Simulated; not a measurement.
# ZnAu: one atom moved over a plane, part 2 of 2

This session takes ZnAu and sets out to map the energy of atom 1 (Zn) over a plane.

DFT PBEsol, scalar-relativistic, plane waves, PAW. The steps go on from the part before.

**6. At p = -0.450, q = -0.225**

File input.yaml:

```yaml
crystal:
  lattice:
    - [3.147, 0.0, 0.0]
    - [0.0, 3.147, 0.0]
    - [0.0, 0.0, 3.147]
  atoms:
    - { symbol: Zn, position: [0.357006673, 0.4285033365, 0.5] }
    - { symbol: Au, position: [0.0, 0.0, 0.0] }
basis:
  ecutwfc: 420
kpoints:
  mp_grid: { grid: [16, 16, 16] }
hamiltonian:
  xc: pbesol
scf:
  occupations: { method: gaussian, width: 0.15 }
output:
  forces: true
  stress: true
  eigenvalues: true
```

Started as:

```
> dft run input.yaml --threads 1 --pin off --max-ram 2560MiB --backend cpu --events-out ev --progress --plain --runs-dir out
```

The program printed:

```text
[... 32 lines left out ...]
SCF 1 converged in 7 iterations: F = -16287.921295 eV  dr2 = 1.88e-9
SCF converged after 7 iterations
Free energy (F): -16287.921295 eV
Harris-Foulkes:  -16287.921295 eV  (|F-HF|=5.42e-10)
Internal energy: -16287.915571 eV  (E = F + TS)
E sigma→0 (E₀):  -16287.918433 eV
Entropy (-TS):   -0.005723 eV (-2.862 meV/atom)
Fermi energy:    16.880412 eV
--- Per-component energies (eV) ---
  E_band       = -175.412433
  E_kinetic    = 738.849700
  E_local      = -3360.819491  (includes V_loc(G=0)·N_el)
  E_nonlocal   = 690.428154
  E_hartree    = 1421.630001
  E_xc         = -364.318978
  E_vxc        = -329.811463  (∫ρ·V_xc dr)
  E_paw        = -11355.017564  (= ΣΔE_a)
  E_vpaw       = -757.320782  (= ΣTr[D̂ρ^β])
  E_aug_tail   = 0.001053  (compensation charges beyond the density's cutoff)
  E_ewald      = -4059.775281
  E_core_change = 1.106834  (= ΣΔE_core)
  E_smearing   = -0.005723  (= −TS)
  E_closure    = -0.000000  (closes the sum)
  Σ components = -16287.921295   (vs F -16287.921295, Δ=0.00e0)
--- Forces (eV/Å), atoms counted from 1 ---
  atom   1  Zn     1.97461439     1.71225865     0.00000000
  atom   2  Au    -1.97459728    -1.71220693     0.00000000
  max |Σ_I F_I| component: 5.17e-5 eV/Å
--- Stress (GPa, compression-positive) ---
        4.828316       9.661566       0.000000
        9.661567      12.211921       0.000000
        0.000000       0.000000      16.817210
  P = ⅓ Tr σ = 11.2858 GPa (112.858 kbar)
--- Band table (eV; the first three rows and the last of 1170) ---
  k-point 0: bands = ["-89.4436", "-40.8593", "-40.8533", "-40.7728", "6.1551", "8.4473", "8.8209", "9.0557", "9.4554", "9.5274", "11.0452", "11.4913", "12.8846", "12.9400", "13.1595", "21.9084", "22.1573", "22.9180", "25.1796", "28.2182"]
  k-point 1: bands = ["-89.4436", "-40.8609", "-40.8532", "-40.7727", "6.2263", "8.4723", "8.8222", "9.0555", "9.4542", "9.5197", "11.0526", "11.4991", "12.8637", "12.9335", "13.1193", "21.2905", "22.3072", "23.0432", "25.4604", "28.2062"]
  k-point 2: bands = ["-89.4435", "-40.8654", "-40.8528", "-40.7724", "6.4373", "8.5422", "8.8285", "9.0558", "9.4497", "9.4950", "11.0751", "11.5215", "12.8047", "12.8754", "13.0509", "20.0665", "22.6765", "23.3392", "25.8616", "28.0686"]
  k-point 1169: bands = ["-89.4407", "-40.8940", "-40.8874", "-40.8064", "9.0170", "9.1421", "9.1565", "9.6849", "9.7434", "10.0744", "10.3955", "10.4269", "13.5924", "13.6609", "18.4151", "19.5650", "19.6468", "20.4977", "20.6875", "22.9075"]
```

It took 60 s on 1 thread of Arm Neoverse V2, shared host; peak memory 0.93 GiB.

**7. Point p = -0.225, q = 0.000**

input.yaml, as its differences from that of step 6:

```diff
@@ -6,3 +6,3 @@
   atoms:
-    - { symbol: Zn, position: [0.357006673, 0.4285033365, 0.5] }
+    - { symbol: Zn, position: [0.4285033365, 0.5, 0.5] }
     - { symbol: Au, position: [0.0, 0.0, 0.0] }
```

Started as:

```
> dft run input.yaml --threads 1 --pin off --max-ram 2560MiB --backend cpu --events-out ev --progress --plain --runs-dir out
```

The program printed:

```text
Warning: RAYON_NUM_THREADS=1 ignored (pool sized by the plan → 1); use --threads N
[... 7 set-up lines as earlier in the session ...]
Crystal: 2 atoms, lattice volume = 31.167 Å³
Basis set: ecut = 420 eV, 619 PW (Γ), exchange–correlation on 48×48×48 points (8 copies of the dense FFT grid, shifted against one another)
Bands: 20, of which v1, the nominal top of the filled ones, is band 16 counted from 1 (15 counted from 0)
[... 2 set-up lines as earlier in the session ...]
k-points: 405 of 4096 (time reversal used)
[... 10 set-up lines as earlier in the session ...]
SCF iter   1: F=—  HF=-16288.369130 eV  |F-HF|=—  |Δ(HF+E_count)|=         —  Δρ=5.21e-3  dr2=5.18e-3  ethr=1.77e-3  ⟨swp⟩=5.0  Hψ=33591  notcnv=0
preconditioner: auto → none  [metal: Δε(μ)=0.055 eV  Ē_g=12.669 eV  σ=0.150 eV  W_gap=0.21  n_scr=6 (ndim 8)  ℏωp=31.9 eV  f_vac=0.000  D(μ)=0.45/eV (n_scr^D=0)  sad-step TF]
SCF iter   2: F=—  HF=-16288.368779 eV  |F-HF|=—  |Δ(HF+E_count)|=   3.51e-4  Δρ=1.55e-3  dr2=5.23e-4  ethr=1.67e-5  ⟨swp⟩=2.1  Hψ=15613  notcnv=0
SCF iter   3: F=—  HF=-16288.368618 eV  |F-HF|=—  |Δ(HF+E_count)|=   1.61e-4  Δρ=1.30e-3  dr2=3.89e-4  ethr=1.69e-6  ⟨swp⟩=2.0  Hψ=12642  notcnv=0
SCF iter   4: F=—  HF=-16288.368521 eV  |F-HF|=—  |Δ(HF+E_count)|=   9.71e-5  Δρ=4.09e-4  dr2=2.21e-5  ethr=1.25e-6  ⟨swp⟩=2.0  Hψ=12172  notcnv=0
SCF iter   5: F=—  HF=-16288.368512 eV  |F-HF|=—  |Δ(HF+E_count)|=   9.38e-6  Δρ=9.61e-5  dr2=6.97e-7  ethr=7.12e-8  ⟨swp⟩=2.0  Hψ=12036  notcnv=0
SCF iter   6: F=-16288.368513 eV  HF=-16288.368513 eV  |F-HF|=3.01e-9  |Δ(HF+E_count)|=   1.12e-6  Δρ=1.37e-5  dr2=2.41e-8  ethr=3.23e-10  ⟨swp⟩=6.2  Hψ=37329  notcnv=0
SCF 1 converged in 6 iterations: F = -16288.368513 eV  dr2 = 2.41e-8
SCF converged after 6 iterations
Free energy (F): -16288.368513 eV
Harris-Foulkes:  -16288.368513 eV  (|F-HF|=3.01e-9)
Internal energy: -16288.363464 eV  (E = F + TS)
E sigma→0 (E₀):  -16288.365988 eV
Entropy (-TS):   -0.005049 eV (-2.524 meV/atom)
Fermi energy:    16.867057 eV
--- Per-component energies (eV) ---
  E_band       = -172.551379
  E_kinetic    = 736.671662
  E_local      = -3275.235576  (includes V_loc(G=0)·N_el)
  E_nonlocal   = 690.495896
  E_hartree    = 1381.077580
  E_xc         = -363.391778
  E_vxc        = -328.627091  (∫ρ·V_xc dr)
  E_paw        = -11355.373676  (= ΣΔE_a)
  E_vpaw       = -758.017157  (= ΣTr[D̂ρ^β])
  E_aug_tail   = 0.001101  (compensation charges beyond the density's cutoff)
  E_ewald      = -4103.715506
  E_core_change = 1.106834  (= ΣΔE_core)
  E_smearing   = -0.005049  (= −TS)
  E_closure    = -0.000000  (closes the sum)
  Σ components = -16288.368513   (vs F -16288.368513, Δ=0.00e0)
--- Forces (eV/Å), atoms counted from 1 ---
  atom   1  Zn     0.75573277     0.00000000     0.00000000
  atom   2  Au    -0.75551529    -0.00000000     0.00000000
  max |Σ_I F_I| component: 2.17e-4 eV/Å
--- Stress (GPa, compression-positive) ---
       -1.358839      -0.000000       0.000000
        0.000000       0.829919       0.000000
        0.000000       0.000000       0.829919
  P = ⅓ Tr σ = 0.1003 GPa (1.003 kbar)
--- Band table (eV; the first three rows and the last of 405) ---
  k-point 0: bands = ["-89.3583", "-40.7362", "-40.7362", "-40.7196", "6.2006", "8.7084", "8.8036", "9.4190", "9.4860", "9.4860", "11.3559", "11.4871", "13.1027", "13.1027", "13.1522", "21.8343", "21.8343", "22.1001", "25.6010", "28.7396"]
  k-point 1: bands = ["-89.3583", "-40.7377", "-40.7361", "-40.7195", "6.2706", "8.7285", "8.8174", "9.4177", "9.4854", "9.4898", "11.3521", "11.4982", "13.0578", "13.0856", "13.1128", "21.2458", "21.9680", "22.2348", "25.9542", "28.7149"]
  k-point 2: bands = ["-89.3582", "-40.7422", "-40.7357", "-40.7191", "6.4782", "8.7835", "8.8595", "9.4144", "9.4834", "9.5005", "11.3332", "11.5378", "12.9340", "12.9448", "13.0980", "20.0295", "22.3554", "22.5893", "26.4673", "28.5284"]
  k-point 404: bands = ["-89.3555", "-40.7700", "-40.7700", "-40.7531", "9.1767", "9.1989", "9.1989", "9.8153", "9.8179", "10.3385", "10.4362", "10.4362", "13.7571", "13.7728", "18.2943", "20.2902", "20.2902", "20.4220", "20.6359", "22.8438"]
```

Wall time 20 s (1 thread of Arm Neoverse V2, shared host); peak memory 0.52 GiB.

**8. Point p = -0.225, q = -0.225**

input.yaml, as its differences from that of step 7:

```diff
@@ -6,3 +6,3 @@
   atoms:
-    - { symbol: Zn, position: [0.4285033365, 0.5, 0.5] }
+    - { symbol: Zn, position: [0.4285033365, 0.4285033365, 0.5] }
     - { symbol: Au, position: [0.0, 0.0, 0.0] }
```

Started as:

```
> dft run input.yaml --threads 1 --pin off --max-ram 2560MiB --backend cpu --events-out ev --progress --plain --runs-dir out
```

The program printed:

```text
[... 31 lines left out ...]
SCF 1 converged in 6 iterations: F = -16288.256840 eV  dr2 = 4.53e-8
SCF converged after 6 iterations
Free energy (F): -16288.256840 eV
Harris-Foulkes:  -16288.256840 eV  (|F-HF|=1.69e-8)
Internal energy: -16288.251779 eV  (E = F + TS)
E sigma→0 (E₀):  -16288.254310 eV
Entropy (-TS):   -0.005061 eV (-2.530 meV/atom)
Fermi energy:    16.872971 eV
--- Per-component energies (eV) ---
  E_band       = -173.268968
  E_kinetic    = 737.238686
  E_local      = -3297.672904  (includes V_loc(G=0)·N_el)
  E_nonlocal   = 690.478999
  E_hartree    = 1391.726717
  E_xc         = -363.632972
  E_vxc        = -328.935364  (∫ρ·V_xc dr)
  E_paw        = -11355.281075  (= ΣΔE_a)
  E_vpaw       = -757.834471  (= ΣTr[D̂ρ^β])
  E_aug_tail   = 0.000946  (compensation charges beyond the density's cutoff)
  E_ewald      = -4092.217009
  E_core_change = 1.106834  (= ΣΔE_core)
  E_smearing   = -0.005061  (= −TS)
  E_closure    = -0.000000  (closes the sum)
  Σ components = -16288.256840   (vs F -16288.256840, Δ=0.00e0)
--- Forces (eV/Å), atoms counted from 1 ---
  atom   1  Zn     0.99570504     0.99570504     0.00000000
  atom   2  Au    -0.99597669    -0.99597669     0.00000000
  max |Σ_I F_I| component: 2.72e-4 eV/Å
--- Stress (GPa, compression-positive) ---
        2.045923       4.867645       0.000000
        4.867645       2.045923       0.000000
        0.000000       0.000000       4.846749
  P = ⅓ Tr σ = 2.9795 GPa (29.795 kbar)
--- Band table (eV; the first three rows and the last of 657) ---
  k-point 0: bands = ["-89.3803", "-40.7681", "-40.7671", "-40.7324", "6.1908", "8.6745", "8.7768", "9.3134", "9.4789", "9.5185", "11.3125", "11.4450", "13.0468", "13.0589", "13.1438", "21.8565", "22.0799", "22.1573", "25.5091", "28.6260"]
  k-point 1: bands = ["-89.3802", "-40.7697", "-40.7670", "-40.7323", "6.2611", "8.6978", "8.7854", "9.3125", "9.4812", "9.5165", "11.3041", "11.4612", "13.0088", "13.0484", "13.1022", "21.2534", "22.2384", "22.2739", "25.8462", "28.5530"]
  k-point 2: bands = ["-89.3801", "-40.7742", "-40.7667", "-40.7319", "6.4697", "8.7640", "8.8106", "9.3107", "9.4876", "9.5098", "11.2814", "11.5065", "12.9033", "12.9355", "13.0725", "20.0369", "22.6127", "22.6152", "26.3374", "28.3502"]
  k-point 656: bands = ["-89.3774", "-40.8022", "-40.8008", "-40.7661", "9.1330", "9.1841", "9.1948", "9.7995", "9.8002", "10.2731", "10.4051", "10.4341", "13.7185", "13.7389", "18.3323", "20.0792", "20.0986", "20.4648", "20.6103", "22.7743"]
```

Run time: 33 s. Hardware: 1 thread of Arm Neoverse V2, shared host; peak memory 0.66 GiB.

**9. All points together**

Energy above the undisturbed cell in eV/cell; points alike by symmetry are filled in, and a dash was not computed:

```csv
p \ q,-0.450,-0.225,0.000,0.225,0.450
-0.450,1.110,0.532,0.340,0.532,1.110
-0.225,0.532,0.196,0.085,0.196,0.532
0.000,0.340,0.085,0.000,0.085,0.340
0.225,0.532,0.196,0.085,0.196,0.532
0.450,1.110,0.532,0.340,0.532,1.110
```

Pressure in GPa:

```
 p \ q  -0.450  -0.225  0.000  0.225  0.450
-0.450    22.5    11.3    7.4   11.3   22.5
-0.225    11.3     3.0    0.1    3.0   11.3
 0.000     7.4     0.1   -2.5    0.1    7.4
 0.225    11.3     3.0    0.1    3.0   11.3
 0.450    22.5    11.3    7.4   11.3   22.5
```

**10. Summary of results**

What follows sums up all 2 parts.

```
                         quantity                                       value
                    highest point  1.110 eV/cell at (p, q) = (-0.450, -0.450)
lowest point away from the origin            0.085 eV/cell at (-0.225, 0.000)
```

**Reading.** The undisturbed cell is the lowest computed point. Spin-orbit coupling is left out for Au.
